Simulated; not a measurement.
**CHBe (doublet): from Hartree-Fock to the top rungs at distance C1–H3 = 0.990 Å, 6-31G**

How much of the correlation energy of CHBe (doublet) does each wave-function method recover here?

Method: 6-31G, core rule «outside noble gas», up to 2 orbitals frozen; program: unnamed code, Gaussian basis.

Plan: UHF; CCSD(T) on ROHF; CCSD(T) on UHF; BCCD(T) on ROHF; CISD as a restricted active space (open shells left free, so some higher excitations enter); CCSDT(Q) on ROHF; CCSDT(Q) on UHF; CISDTQ; CCSDTQ on ROHF; CCSDTQ on UHF; CASSCF and MRCISD+Q, 3 electrons in 3 orbitals; CASSCF and NEVPT2, 3 electrons in 3 orbitals; Full CI; Full CI in the symmetry of the determinant.

33 further runs of the same task are left out: 14 for a known fault of the program, 15 that didn't finish, 4 set aside as unsound or not needed. Runs told in other sessions of the task aren't counted.

### 1 What is computed

The geometry derives from a PBE0/def2-TZVP stationary point (not a proven minimum). One bond is set to the value named and the two fragments are kept rigid.

3 atoms, charge 0, spin multiplicity 2.

Atoms are counted from 1 here; the program's logs count them from 0.

Bond lengths: C1–Be2 1.624 Å, C1–H3 0.990 Å. Angles: Be2–C1–H3 180.0°.

In the tables R marks a restricted open-shell determinant and U an unrestricted one; 'pair' is the active space of 3 electrons in 3 orbitals; energies count from the table's Hartree-Fock row.

### 2 UHF

in.yaml

```yaml
crystal:
  periodic: [false, false, false]
  atoms:
    - {symbol: C, position_ang: [0.000000, 0.000000, 0.211400]}
    - {symbol: Be, position_ang: [0.000000, 0.000000, -1.412800]}
    - {symbol: H, position_ang: [0.000000, 0.000000, 1.201400]}
basis:
  gaussian: {orbitals: 6-31G}
magnetization: {spin_polarized: true, initial_magnetization: 1}
hamiltonian: {xc: hf}
output: {orbitals: {seedname: orbitals}}
```

Command:

```bash
$ dft run in.yaml --threads 1 --pin off --events-out ev --progress --plain --max-ram 2393MiB
```

Standard output:

```text
Functional definition: HF
  name "HF"
  cite "Fock, Z. Phys. 61, 126 (1930) doi:10.1007/BF01340294"
  parent pbe
  exchange = exact_x
  correlation = 0
284 factors; integrals over basis functions are off by at most 2.3e-4 eV
mean field evaluation 1: about -1435.0398 eV, gradient 1.7e1 eV
mean field evaluation 2: about -1435.0404 eV, gradient 1.7e1 eV
mean field evaluation 4: about -1437.6882 eV, gradient 2.2e0 eV
mean field evaluation 8: about -1437.8689 eV, gradient 7.1e-1 eV
mean field evaluation 16: about -1440.3653 eV, gradient 2.9e0 eV
mean field evaluation 32: about -1438.4514 eV, gradient 1.4e0 eV
mean field evaluation 64: about -1438.5435 eV, gradient 6.0e-1 eV
mean field evaluation 96: about -1437.7789 eV, gradient 8.3e-2 eV
mean field -1440.52109644 eV, -52.9381738740 hartree, gradient 4.2e-5 eV, S^2 1.763809; 6 other end points of the search recorded, 0 dependent functions left out
reference -1440.52109644 eV, -52.9381738740 hartree; 6, 5 occupied and 14, 15 virtual orbitals, 284 factors
Total energy: -1440.52109644 eV, -52.9381738740 hartree
```

It took 0.27 s on 1 thread of AMD EPYC 7B13, shared host.

From the report: ⟨S²⟩ of the determinant 1.764 (pure doublet: 0.75). The determinant of HF (⟨S²⟩ 1.76) is far from a pure spin state, so its energy mixes those of several spin states; that is harmless only where they are near-degenerate.

### 3 CCSD(T) on ROHF

Changes to in.yaml since step 2:

```diff
@@ -8,4 +8,4 @@
   gaussian: {orbitals: 6-31G}
-magnetization: {spin_polarized: true, initial_magnetization: 1}
-hamiltonian: {xc: hf}
-output: {orbitals: {seedname: orbitals}}
+magnetization: {spin_polarized: false, initial_magnetization: 1}
+correlation: {method: ccsd_t, electrons: outside_noble_gas}
+output: {forces: true}
```

The command is unchanged.

Standard output, cut to the lines that bear on the results:

```text
Functional definition: HF
  name "HF"
  cite "Fock, Z. Phys. 61, 126 (1930) doi:10.1007/BF01340294"
  parent pbe
[...]
284 factors; integrals over basis functions are off by at most 2.3e-4 eV
[...]
mean field -1438.53532920 eV, -52.8651982740 hartree, gradient 3.4e-6 eV, S^2 0.750000; 11 other end points of the search recorded, 0 dependent functions left out
[...]
determinant -1438.53532920 eV, -52.8651982740 hartree, with singles and doubles -1440.95462582 eV, -52.9541057848 hartree
determinant -1437.80599017 eV, -52.8383955588 hartree, with singles and doubles -1441.17594066 eV, -52.9622389549 hartree
determinant -1435.26560041 eV, -52.7450379570 hartree, with singles and doubles -1437.85934454 eV, -52.8403562958 hartree
determinant -1438.53532920 eV, -52.8651982740 hartree, with singles and doubles -1440.99191688 eV, -52.9554762060 hartree
[...]
unrestricted determinant -1440.52109644 eV, -52.9381738740 hartree, S^2 1.7638
2 core orbitals not correlated: weight in the atoms' cores, before any rotation towards them, 1.000 or more for the frozen orbitals, at most 0.000 for the correlated occupied ones
reference -1437.80599017 eV, -52.8383955588 hartree; 4, 3 occupied and 14, 15 virtual orbitals, 284 factors
second order -2.82391472 eV of doubles, -0.01669216 eV of singles
cycle   1  -3.37673873 eV  change    8.8e-7 eV  update   3.8e-6
[...]
cycle   5  -3.37673966 eV  change   -4.9e-8 eV  update   1.7e-7
perturbative correction -0.13646220 eV, -0.0050148935 hartree
[...]
Total energy: -1441.31919204 eV, -52.9675033461 hartree
Atom 0 at     0.000000     0.000000     0.211400 Å, force     0.000000     0.000000    -7.434828 eV/Å
Atom 1 at     0.000000     0.000000    -1.412800 Å, force    -0.000000     0.000000     2.587573 eV/Å
Atom 2 at     0.000000     0.000000     1.201400 Å, force    -0.000000    -0.000000     4.847255 eV/Å
Dipole moment:     0.000000     0.000000    -0.653831 e Å
```

It took 2 s on 1 thread of AMD EPYC 7B13, shared host.

From the report: correlation -3.5132 eV; T1 0.038; largest double amplitude 0.16.

### 4 CCSD(T) on UHF

Changes to in.yaml since step 3:

```diff
@@ -8,3 +8,3 @@
   gaussian: {orbitals: 6-31G}
-magnetization: {spin_polarized: false, initial_magnetization: 1}
+magnetization: {spin_polarized: true, initial_magnetization: 1}
 correlation: {method: ccsd_t, electrons: outside_noble_gas}
```

Launched as before.

Standard output, cut to the lines that bear on the results:

```text
Functional definition: HF
  name "HF"
  cite "Fock, Z. Phys. 61, 126 (1930) doi:10.1007/BF01340294"
  parent pbe
[...]
284 factors; integrals over basis functions are off by at most 2.3e-4 eV
[...]
mean field -1440.52109644 eV, -52.9381738740 hartree, gradient 7.9e-7 eV, S^2 1.763809; 11 other end points of the search recorded, 0 dependent functions left out
determinant -1440.52109644 eV, -52.9381738740 hartree, with singles and doubles -1442.42547466 eV, -53.0081584828 hartree
determinant -1439.82794812 eV, -52.9127011431 hartree, with singles and doubles -1442.18577265 eV, -52.9993495964 hartree
determinant -1438.55664318 eV, -52.8659815480 hartree, with singles and doubles -1440.95671246 eV, -52.9541824674 hartree
determinant -1438.24436821 eV, -52.8545056548 hartree, with singles and doubles -1441.16867050 eV, -52.9619717817 hartree
[...]
reference -1440.52109644 eV, -52.9381738740 hartree; 4, 3 occupied and 14, 15 virtual orbitals, 284 factors
second order -1.48949425 eV of doubles, -0.00000000 eV of singles
cycle   1  -1.97153917 eV  change    2.9e-7 eV  update   6.2e-6
[...]
cycle   5  -1.97153869 eV  change    6.8e-8 eV  update   8.3e-7
perturbative correction -0.07660215 eV, -0.0028150770 hartree
WARN: the results are in doubt because among natural orbitals full CI differs from the method by +0.263 eV
[...]
Total energy: -1442.56923728 eV, -53.0134416614 hartree
Atom 0 at     0.000000     0.000000     0.211400 Å, force    -0.000000     0.000000    -4.473264 eV/Å
Atom 1 at     0.000000     0.000000    -1.412800 Å, force     0.000000     0.000000    -0.480862 eV/Å
Atom 2 at     0.000000     0.000000     1.201400 Å, force    -0.000000    -0.000000     4.954127 eV/Å
Dipole moment:    -0.000000    -0.000000     0.195461 e Å
In doubt: among natural orbitals full CI differs from the method by +0.263 eV
```

Run time: 2.6 s. Hardware: 1 thread of AMD EPYC 7B13, shared host.

From the report: ⟨S²⟩ of the determinant 1.764 (pure doublet: 0.75); correlation -2.0481 eV; T1 0.019; largest double amplitude 0.16. The determinant of CCSD(T) (⟨S²⟩ 1.76) is far from a pure spin state, so its energy mixes those of several spin states; high orders of coupled cluster remove much of that, low ones don't. The program marks this result as in doubt; its last lines say why.

### 5 BCCD(T) on ROHF

Changes to in.yaml since step 4:

```diff
@@ -8,4 +8,3 @@
   gaussian: {orbitals: 6-31G}
-magnetization: {spin_polarized: true, initial_magnetization: 1}
-correlation: {method: ccsd_t, electrons: outside_noble_gas}
-output: {forces: true}
+magnetization: {spin_polarized: false, initial_magnetization: 1}
+correlation: {method: bccd_t, electrons: outside_noble_gas}
```

Launched as before.

Standard output, cut to the lines that bear on the results:

```text
Functional definition: HF
  name "HF"
  cite "Fock, Z. Phys. 61, 126 (1930) doi:10.1007/BF01340294"
  parent pbe
[...]
284 factors; integrals over basis functions are off by at most 2.3e-4 eV
[...]
mean field -1438.53532920 eV, -52.8651982740 hartree, gradient 3.4e-6 eV, S^2 0.750000; 11 other end points of the search recorded, 0 dependent functions left out
[...]
determinant -1438.53532920 eV, -52.8651982740 hartree, with singles and doubles -1440.95462582 eV, -52.9541057848 hartree
determinant -1437.80599017 eV, -52.8383955588 hartree, with singles and doubles -1441.17594066 eV, -52.9622389549 hartree
determinant -1435.26560041 eV, -52.7450379570 hartree, with singles and doubles -1437.85934454 eV, -52.8403562958 hartree
determinant -1438.53532920 eV, -52.8651982740 hartree, with singles and doubles -1440.99191688 eV, -52.9554762060 hartree
determinant -1437.80599017 eV, -52.8383955588 hartree, with singles and doubles -1441.18272978 eV, -52.9624884506 hartree
[...]
unrestricted determinant -1440.52109644 eV, -52.9381738740 hartree, S^2 1.7638
2 core orbitals not correlated: weight in the atoms' cores, before any rotation towards them, 1.000 or more for the frozen orbitals, at most 0.000 for the correlated occupied ones
reference -1437.80599017 eV, -52.8383955588 hartree; 4, 3 occupied and 14, 15 virtual orbitals, 284 factors
second order -2.82391472 eV of doubles, -0.01669216 eV of singles
cycle   1  -3.34628265 eV  change    3.0e-2 eV  update   2.4e-2
[...]
cycle  13  -3.34796470 eV  change    5.9e-6 eV  update   7.0e-6
perturbative correction -0.15728758 eV, -0.0057802119 hartree
Total energy: -1441.31124245 eV, -52.9672112041 hartree
```

Run time: 2 s. Hardware: 1 thread of AMD EPYC 7B13, shared host.

From the report: correlation -3.5053 eV; largest double amplitude 0.16.

### 6 CISD as a restricted active space (open shells left free, so some higher excitations enter)

Changes to in.yaml since step 5:

```diff
@@ -9,2 +9,2 @@
 magnetization: {spin_polarized: false, initial_magnetization: 1}
-correlation: {method: bccd_t, electrons: outside_noble_gas}
+correlation: {active_space: {ras: {orbitals: [3, 1, 14], electrons: 7, max_holes: 2, max_particles: 2}, fixed_orbitals: true}}
```

The command is unchanged.

Standard output:

```text
Functional definition: HF
  name "HF"
  cite "Fock, Z. Phys. 61, 126 (1930) doi:10.1007/BF01340294"
  parent pbe
  exchange = exact_x
  correlation = 0
284 factors; integrals over basis functions are off by at most 2.3e-4 eV
mean field evaluation 1: about -1435.1183 eV, gradient 2.2e1 eV
mean field evaluation 2: about -1435.1189 eV, gradient 2.2e1 eV
mean field evaluation 4: about -1437.7677 eV, gradient 1.2e1 eV
mean field evaluation 8: about -1438.5350 eV, gradient 2.4e-1 eV
mean field evaluation 16: about -1437.8019 eV, gradient 5.2e-1 eV
mean field evaluation 32: about -1437.8155 eV, gradient 4.3e-3 eV
mean field evaluation 64: about -1437.8276 eV, gradient 5.5e-2 eV
mean field evaluation 96: about -1435.2656 eV, gradient 9.3e-1 eV
mean field -1438.53532920 eV, -52.8651982740 hartree, gradient 3.4e-6 eV, S^2 0.750000; 10 other end points of the search recorded, 0 dependent functions left out
reference -1438.53532920 eV, -52.8651982740 hartree; 6, 5 occupied and 14, 15 virtual orbitals, 284 factors
state -1441.04410592 eV, -52.9573941179 hartree
Total energy: -1441.04410592 eV, -52.9573941179 hartree
```

It took 0.6 s on 1 thread of AMD EPYC 7B13, shared host.

From the report: 980 determinants.

### 7 CCSDT(Q) on ROHF

Changes to in.yaml since step 6:

```diff
@@ -9,2 +9,2 @@
 magnetization: {spin_polarized: false, initial_magnetization: 1}
-correlation: {active_space: {ras: {orbitals: [3, 1, 14], electrons: 7, max_holes: 2, max_particles: 2}, fixed_orbitals: true}}
+correlation: {method: ccsdt_q, electrons: outside_noble_gas}
```

The command is unchanged.

Standard output, cut to the lines that bear on the results:

```text
Functional definition: HF
  name "HF"
  cite "Fock, Z. Phys. 61, 126 (1930) doi:10.1007/BF01340294"
  parent pbe
[...]
439 factors; integrals over basis functions are off by at most 1.1e-7 eV
[...]
mean field -1438.53532621 eV, -52.8651981641 hartree, gradient 3.4e-6 eV, S^2 0.750000; 11 other end points of the search recorded, 0 dependent functions left out
[...]
determinant -1438.53532621 eV, -52.8651981641 hartree, with singles and doubles -1440.95463611 eV, -52.9541061628 hartree
determinant -1437.80598216 eV, -52.8383952644 hartree, with singles and doubles -1441.17594334 eV, -52.9622390535 hartree
determinant -1435.26560469 eV, -52.7450381144 hartree, with singles and doubles -1437.85937667 eV, -52.8403574764 hartree
determinant -1438.53532621 eV, -52.8651981641 hartree, with singles and doubles -1440.99192808 eV, -52.9554766176 hartree
determinant -1437.80598216 eV, -52.8383952644 hartree, with singles and doubles -1441.18273219 eV, -52.9624885394 hartree
unrestricted determinant -1440.52110016 eV, -52.9381740105 hartree, S^2 1.7638
2 core orbitals not correlated: weight in the atoms' cores, before any rotation towards them, 1.000 or more for the frozen orbitals, at most 0.000 for the correlated occupied ones
reference -1437.80598216 eV, -52.8383952644 hartree; 4, 3 occupied and 14, 15 virtual orbitals, 439 factors
second order -2.82394526 eV of doubles, -0.01669210 eV of singles
cycle   1  -3.07097298 eV  change   -2.3e-1 eV  update   9.5e-2
[...]
cycle  25  -3.54588761 eV  change   -3.3e-7 eV  update   4.9e-7
perturbative correction -0.01230463 eV, -0.0004521869 hartree
Total energy: -1441.36417440 eV, -52.9691564176 hartree
```

Wall time 4.3 s (1 thread of AMD EPYC 7B13, shared host).

From the report: correlation -3.5582 eV; T1 0.035; largest double amplitude 0.17.

### 8 CCSDT(Q) on UHF

Changes to in.yaml since step 7:

```diff
@@ -8,3 +8,3 @@
   gaussian: {orbitals: 6-31G}
-magnetization: {spin_polarized: false, initial_magnetization: 1}
+magnetization: {spin_polarized: true, initial_magnetization: 1}
 correlation: {method: ccsdt_q, electrons: outside_noble_gas}
```

Launched as before.

Standard output, cut to the lines that bear on the results:

```text
Functional definition: HF
  name "HF"
  cite "Fock, Z. Phys. 61, 126 (1930) doi:10.1007/BF01340294"
  parent pbe
[...]
439 factors; integrals over basis functions are off by at most 1.1e-7 eV
[...]
mean field -1440.52110016 eV, -52.9381740105 hartree, gradient 7.8e-7 eV, S^2 1.763809; 11 other end points of the search recorded, 0 dependent functions left out
determinant -1440.52110016 eV, -52.9381740105 hartree, with singles and doubles -1442.41608792 eV, -53.0078135264 hartree
determinant -1439.82795140 eV, -52.9127012636 hartree, with singles and doubles -1442.18578520 eV, -52.9993500573 hartree
determinant -1438.55664019 eV, -52.8659814383 hartree, with singles and doubles -1440.95672317 eV, -52.9541828608 hartree
determinant -1438.24436748 eV, -52.8545056279 hartree, with singles and doubles -1441.16867211 eV, -52.9619718408 hartree
determinant -1440.52110016 eV, -52.9381740105 hartree, with singles and doubles -1442.49264034 eV, -53.0106267758 hartree
determinant -1439.82795140 eV, -52.9127012636 hartree, with singles and doubles -1442.32900210 eV, -53.0046131814 hartree
2 core orbitals not correlated: weight in the atoms' cores, before any rotation towards them, 1.000 or more for the frozen orbitals, at most 0.000 for the correlated occupied ones
reference -1440.52110016 eV, -52.9381740105 hartree; 4, 3 occupied and 14, 15 virtual orbitals, 439 factors
second order -1.48951546 eV of doubles, -0.00000000 eV of singles
cycle   1  -1.76424457 eV  change   -2.7e-1 eV  update   4.8e-2
[...]
perturbative correction -0.01764907 eV, -0.0006485912 hartree
the amplitudes ended above the screening CCSD energy; trying again from the screening CCSD amplitudes
[...]
cycle  10  -2.24478891 eV  change    1.0e-7 eV  update   6.1e-8
WARN: the amplitudes ended 0.162 eV above the screening CCSD of this reference; a lower solution may exist
Total energy: -1442.34840169 eV, -53.0053261032 hartree
```

Wall time 8.5 s (1 thread of AMD EPYC 7B13, shared host).

From the report: ⟨S²⟩ of the determinant 1.764 (pure doublet: 0.75); correlation -1.8273 eV; T1 0.009; largest double amplitude 0.38. The determinant of CCSDT(Q) (⟨S²⟩ 1.76) is far from a pure spin state, so its energy mixes those of several spin states; high orders of coupled cluster remove much of that, low ones don't. The report marks this result as in doubt.

### 9 CISDTQ

Changes to in.yaml since step 8:

```diff
@@ -8,3 +8,3 @@
   gaussian: {orbitals: 6-31G}
-magnetization: {spin_polarized: true, initial_magnetization: 1}
-correlation: {method: ccsdt_q, electrons: outside_noble_gas}
+magnetization: {spin_polarized: false, initial_magnetization: 1}
+correlation: {active_space: {ras: {orbitals: [3, 1, 14], electrons: 7, max_holes: 4, max_particles: 4}, fixed_orbitals: true}}
```

Same command.

Standard output:

```text
Functional definition: HF
  name "HF"
  cite "Fock, Z. Phys. 61, 126 (1930) doi:10.1007/BF01340294"
  parent pbe
  exchange = exact_x
  correlation = 0
284 factors; integrals over basis functions are off by at most 2.3e-4 eV
mean field evaluation 1: about -1435.1183 eV, gradient 2.2e1 eV
mean field evaluation 2: about -1435.1189 eV, gradient 2.2e1 eV
mean field evaluation 4: about -1437.7677 eV, gradient 1.2e1 eV
mean field evaluation 8: about -1438.5350 eV, gradient 2.4e-1 eV
mean field evaluation 16: about -1437.8019 eV, gradient 5.2e-1 eV
mean field evaluation 32: about -1437.8155 eV, gradient 4.3e-3 eV
mean field evaluation 64: about -1437.8276 eV, gradient 5.5e-2 eV
mean field evaluation 96: about -1435.2656 eV, gradient 9.3e-1 eV
mean field -1438.53532920 eV, -52.8651982740 hartree, gradient 3.4e-6 eV, S^2 0.750000; 10 other end points of the search recorded, 0 dependent functions left out
reference -1438.53532920 eV, -52.8651982740 hartree; 6, 5 occupied and 14, 15 virtual orbitals, 284 factors
state -1442.33261650 eV, -53.0047460083 hartree
Total energy: -1442.33261650 eV, -53.0047460083 hartree
```

Wall time 3 s (1 thread of AMD EPYC 7B13, shared host).

From the report: 95,280 determinants.

### 10 CCSDTQ on ROHF

Changes to in.yaml since step 9:

```diff
@@ -9,2 +9,2 @@
 magnetization: {spin_polarized: false, initial_magnetization: 1}
-correlation: {active_space: {ras: {orbitals: [3, 1, 14], electrons: 7, max_holes: 4, max_particles: 4}, fixed_orbitals: true}}
+correlation: {method: ccsdtq, electrons: outside_noble_gas}
```

Launched as before.

Standard output, cut to the lines that bear on the results:

```text
Functional definition: HF
  name "HF"
  cite "Fock, Z. Phys. 61, 126 (1930) doi:10.1007/BF01340294"
  parent pbe
[...]
439 factors; integrals over basis functions are off by at most 1.1e-7 eV
[...]
mean field -1438.53532621 eV, -52.8651981641 hartree, gradient 3.4e-6 eV, S^2 0.750000; 11 other end points of the search recorded, 0 dependent functions left out
[...]
determinant -1438.53532621 eV, -52.8651981641 hartree, with singles and doubles -1440.95463611 eV, -52.9541061628 hartree
determinant -1437.80598216 eV, -52.8383952644 hartree, with singles and doubles -1441.17594334 eV, -52.9622390535 hartree
determinant -1435.26560469 eV, -52.7450381144 hartree, with singles and doubles -1437.85937667 eV, -52.8403574764 hartree
determinant -1438.53532621 eV, -52.8651981641 hartree, with singles and doubles -1440.99192808 eV, -52.9554766176 hartree
determinant -1437.80598216 eV, -52.8383952644 hartree, with singles and doubles -1441.18273219 eV, -52.9624885394 hartree
unrestricted determinant -1440.52110016 eV, -52.9381740105 hartree, S^2 1.7638
2 core orbitals not correlated: weight in the atoms' cores, before any rotation towards them, 1.000 or more for the frozen orbitals, at most 0.000 for the correlated occupied ones
reference -1437.80598216 eV, -52.8383952644 hartree; 4, 3 occupied and 14, 15 virtual orbitals, 439 factors
second order -2.82394526 eV of doubles, -0.01669210 eV of singles
cycle   1  -3.07097298 eV  change   -2.3e-1 eV  update   9.5e-2
[...]
cycle  26  -3.55677413 eV  change   -8.9e-8 eV  update   4.6e-7
Total energy: -1441.36275629 eV, -52.9691043028 hartree
```

It took 26 s on 1 thread of AMD EPYC 7B13, shared host.

From the report: correlation -3.5568 eV; T1 0.035; largest double amplitude 0.17.

[end of part 1 of 2]
